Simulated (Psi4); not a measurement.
**CBr2F2 (SMILES FC(F)(Br)Br): revPBE/cc-pVDZ**

What is the energy change on altering one bond length of CBr2F2 at revPBE/cc-pVDZ? 

The calculation is run with Psi4 1.11.

5 further runs of the same task are left out: 3 that didn't finish, 2 set aside as unsound or not needed.

**What was measured.**

NIST CCCBDB quotes, for the gas: dipole moment 0.66 D.

The results are compared with them further down.

## (1) The molecule

CBr2F2 has 5 atoms, charge 0, and is taken as a singlet. As SMILES, `FC(F)(Br)Br`. The coordinates come from a PBE0-D4/def2-TZVP relaxation.

Bond lengths: F1–C2 1.324 Å, C2–F3 1.324 Å, C2–Br4 1.933 Å, C2–Br5 1.933 Å. Angles: F1–C2–F3 108.1°, F1–C2–Br4 109.2°, F1–C2–Br5 109.2°, F3–C2–Br4 109.2°, F3–C2–Br5 109.2°, Br4–C2–Br5 111.7°.

## (2) The energy at revPBE/cc-pVDZ

The input, input.dat:

```
memory 1600 mb

molecule mol {
  0 1
  F     -0.970400    -0.113400     0.986300
  C      0.004800    -0.087600     0.090900
  F      0.914800    -0.981400     0.446600
  Br    -0.709300    -0.561200    -1.642100
  Br     0.810000     1.669900     0.077000
  symmetry c1
}

set basis cc-pVDZ
set reference rks
set puream true
set e_convergence 1e-09
set d_convergence 1e-08
set scf_type pk
set dft_radial_points 99
set dft_spherical_points 590

e_tot, wfn = energy("revpbe", return_wfn=True)
```

Command:

```bash
$ psi4 input.dat output.dat -n 1
```

output.dat:

```text
[...]
  Running in c1 symmetry.
[...]
  Nuclear repulsion =  629.560197423438240
[...]
  Multiplicity = 1
[...]
  Nalpha       = 47
  Nbeta        = 47
[...]
    Number of basis functions: 96
[...]
   @RKS iter   1: -5385.23974655101938   -2.34568e+00   9.41972e-03 DIIS/ADIIS
[...]
   @RKS iter  11: -5385.52291288411561   -6.36646e-12   2.07382e-09 DIIS
[...]
    Orbital Energies [Eh]
    ---------------------
    Doubly Occupied:
       1A   -481.074901     2A   -481.074896     3A    -61.862012
       4A    -61.862007     5A    -55.768627     6A    -55.768622
       7A    -55.764373     8A    -55.764368     9A    -55.764354
      10A    -55.764349    11A    -24.343938    12A    -24.343915
      13A    -10.163690    14A     -8.448569    15A     -8.448521
      16A     -6.325232    17A     -6.325226    18A     -6.310086
      19A     -6.310080    20A     -6.310048    21A     -6.310042
      22A     -2.520894    23A     -2.520878    24A     -2.517056
      25A     -2.517048    26A     -2.517039    27A     -2.517014
      28A     -2.505793    29A     -2.505792    30A     -2.505787
      31A     -2.505787    32A     -1.221578    33A     -1.155719
      34A     -0.781473    35A     -0.733657    36A     -0.620596
[...]
  @RKS Final Energy: -5385.52291288411561
   => Energetics <=
    Nuclear Repulsion Energy =            629.5601974234382396
    One-Electron Energy =               -8747.9456985686010739
    Two-Electron Energy =                2941.2860735477197522
    DFT Exchange-Correlation Energy =    -208.4234852866719336
    Empirical Dispersion Energy =           0.0000000000000000
    VV10 Nonlocal Energy =                  0.0000000000000000
    Total Energy =                      -5385.5229128841156125
[...]
 Multipole Moments:
 ------------------------------------------------------------------------------------
     Multipole            Electronic (a.u.)      Nuclear  (a.u.)        Total (a.u.)
 ------------------------------------------------------------------------------------
 L = 1.  Multiply by 2.5417464519 to convert [e a0] to [Debye]
 Dipole X            :          0.1716188           -0.1695889            0.0020300
 Dipole Y            :          2.4194236           -2.3906191            0.0288045
 Dipole Z            :         -3.2916694            3.2526270           -0.0390424
 Magnitude           :                                                    0.0485606
[...]
```

Wall time 47 s (1 thread of Intel Xeon Platinum 8488C (Sapphire Rapids), shared host); peak memory 0.89 GiB.

## (3) The distorted shape: energy and forces at revPBE/cc-pVDZ

The input, cbr2f2.py:

```python
import psi4

psi4.set_memory('1600 MB')
psi4.set_num_threads(1)
psi4.core.set_output_file('cbr2f2.out', False)

mol = psi4.geometry("""
0 1
F     -2.29028192    -1.21067383     1.87171703
C     -0.44742101    -1.16191889     0.17965626
F      1.27222977    -2.85095610     0.85183185
Br    -1.79687443    -2.05689319    -3.09523911
Br     1.53067816     3.15565366     0.14550891
units au
symmetry c1
""")

options = {'basis': 'cc-pVDZ', 'reference': 'rks', 'puream': True, 'e_convergence': 1e-09, 'd_convergence': 1e-08, 'scf_type': 'pk', 'dft_radial_points': 99, 'dft_spherical_points': 590}
psi4.set_options(options)

energy_value, wavefunction = psi4.gradient('revpbe', molecule=mol, return_wfn=True)
psi4.oeprop(wavefunction, 'MULLIKEN_CHARGES', 'QUADRUPOLE', 'DIPOLE')
print('gradient / Eh bohr^-1')
print(energy_value.np.round(6))
print(f'energy = {wavefunction.energy():.10f} Eh')
```

Command:

```bash
$ python cbr2f2.py
```

cbr2f2.out:

```text
[...]
  Running in c1 symmetry.
[...]
  Nuclear repulsion =  568.817042321706595
[...]
  Multiplicity = 1
[...]
  Nalpha       = 47
  Nbeta        = 47
[...]
    Number of basis functions: 96
[...]
   @RKS iter   1: -5385.12785924852506   -2.52951e+00   9.85456e-03 DIIS/ADIIS
[...]
   @RKS iter  13: -5385.49230755816097   -4.54747e-12   8.42222e-09 DIIS
[...]
    Orbital Energies [Eh]
    ---------------------
    Doubly Occupied:
       1A   -481.098549     2A   -481.053253     3A    -61.885356
       4A    -61.838311     5A    -55.792180     6A    -55.787766
       7A    -55.787564     8A    -55.745493     9A    -55.740859
      10A    -55.740847    11A    -24.372728    12A    -24.372703
      13A    -10.184752    14A     -8.471618    15A     -8.421544
      16A     -6.348776    17A     -6.333225    18A     -6.332555
      19A     -6.298522    20A     -6.282912    21A     -6.282885
      22A     -2.544240    23A     -2.540466    24A     -2.539994
      25A     -2.528476    26A     -2.528470    27A     -2.493554
      28A     -2.489834    29A     -2.489819    30A     -2.478410
      31A     -2.478409    32A     -1.241484    33A     -1.177254
      34A     -0.777924    35A     -0.680935    36A     -0.643613
[...]
  @RKS Final Energy: -5385.49230755816097
   => Energetics <=
    Nuclear Repulsion Energy =            568.8170423217065945
    One-Electron Energy =               -8626.3112227045512554
    Two-Electron Energy =                2880.2839570336768702
    DFT Exchange-Correlation Energy =    -208.2820842089927282
    Empirical Dispersion Energy =           0.0000000000000000
    VV10 Nonlocal Energy =                  0.0000000000000000
    Total Energy =                      -5385.4923075581609737
[...]
  -Total Gradient:
     Atom            X                  Y                   Z
    ------   -----------------  -----------------  -----------------
       1        0.001157688714    -0.015234114501    -0.007352823297
       2       -0.002897985175    -0.008525507513     0.003658427879
       3       -0.014716424970    -0.007933277787    -0.002806471478
       4       -0.001435073178    -0.007873326385     0.007636184169
       5        0.017885581378     0.039560125092    -0.001147250661
[...]
 Multipole Moments:
 ------------------------------------------------------------------------------------
     Multipole            Electronic (a.u.)      Nuclear  (a.u.)        Total (a.u.)
 ------------------------------------------------------------------------------------
 L = 1.  Multiply by 2.5417464519 to convert [e a0] to [Debye]
 Dipole X            :          0.1055489           -0.4862084           -0.3806595
 Dipole Y            :          2.3649846           -3.0817007           -0.7167161
 Dipole Z            :         -3.4349286            3.2580926           -0.1768360
 Magnitude           :                                                    0.8305748
 L = 2.  Multiply by 1.3450342976 to convert [e a0^2] to [Debye ang]
 Quadrupole XX       :       -291.6763532          253.2249429          -38.4514103
 Quadrupole XY       :       -292.3646091          292.7245718            0.3599627
[...]
  Mulliken Charges: (a.u.)
   Center  Symbol    Alpha    Beta     Spin     Total
       1     F     4.52363  4.52363  0.00000 -0.04725
       2     C     2.90251  2.90251  0.00000  0.19498
       3     F     4.52364  4.52364  0.00000 -0.04729
       4    BR    17.46615 17.46615  0.00000  0.06769
       5    BR    17.58407 17.58407  0.00000 -0.16813
   Total alpha = 47.00000, Total beta = 47.00000, Total charge =  0.00000
```

Standard output:

```text
gradient / Eh bohr^-1
[[ 0.001158 -0.015234 -0.007353]
 [-0.002898 -0.008526  0.003658]
 [-0.014716 -0.007933 -0.002806]
 [-0.001435 -0.007873  0.007636]
 [ 0.017886  0.03956  -0.001147]]
energy = -5385.4923075582 Eh
```

Run time: 2.8 min. Hardware: 1 thread of Intel Xeon Platinum 8488C (Sapphire Rapids), shared host; peak memory 0.9 GiB.

## (4) What came out

Level: revPBE/cc-pVDZ.

| quantity | value |
| --- | --- |
| first shape: total energy | -5385.52291 Eh |
| first shape: dipole moment | 0.12 D |
| first shape: HOMO energy | -7.00 eV |
| first shape: LUMO energy | -2.32 eV |
| first shape: HOMO–LUMO gap | 4.68 eV |
| distorted shape: total energy | -5385.49231 Eh |
| distorted shape: dipole moment | 2.11 D |
| distorted shape: HOMO energy | -6.66 eV |
| distorted shape: LUMO energy | -4.71 eV |
| distorted shape: HOMO–LUMO gap | 1.95 eV |
| distorted shape: largest force on an atom | 2.233 eV/Å |
| energy change with the C2–Br5 bond stretched from 1.933 to 2.513 Å | 0.833 eV |

What this shows: With the C2–Br5 bond stretched from 1.933 to 2.513 Å the energy rises by 0.83 eV (80.4 kJ/mol). The first shape isn't relaxed at this level, so the change isn't measured from a minimum. Experiment gives 0.66 D for the dipole moment (NIST CCCBDB), so the computed value is 0.54 D (81 %) too low.
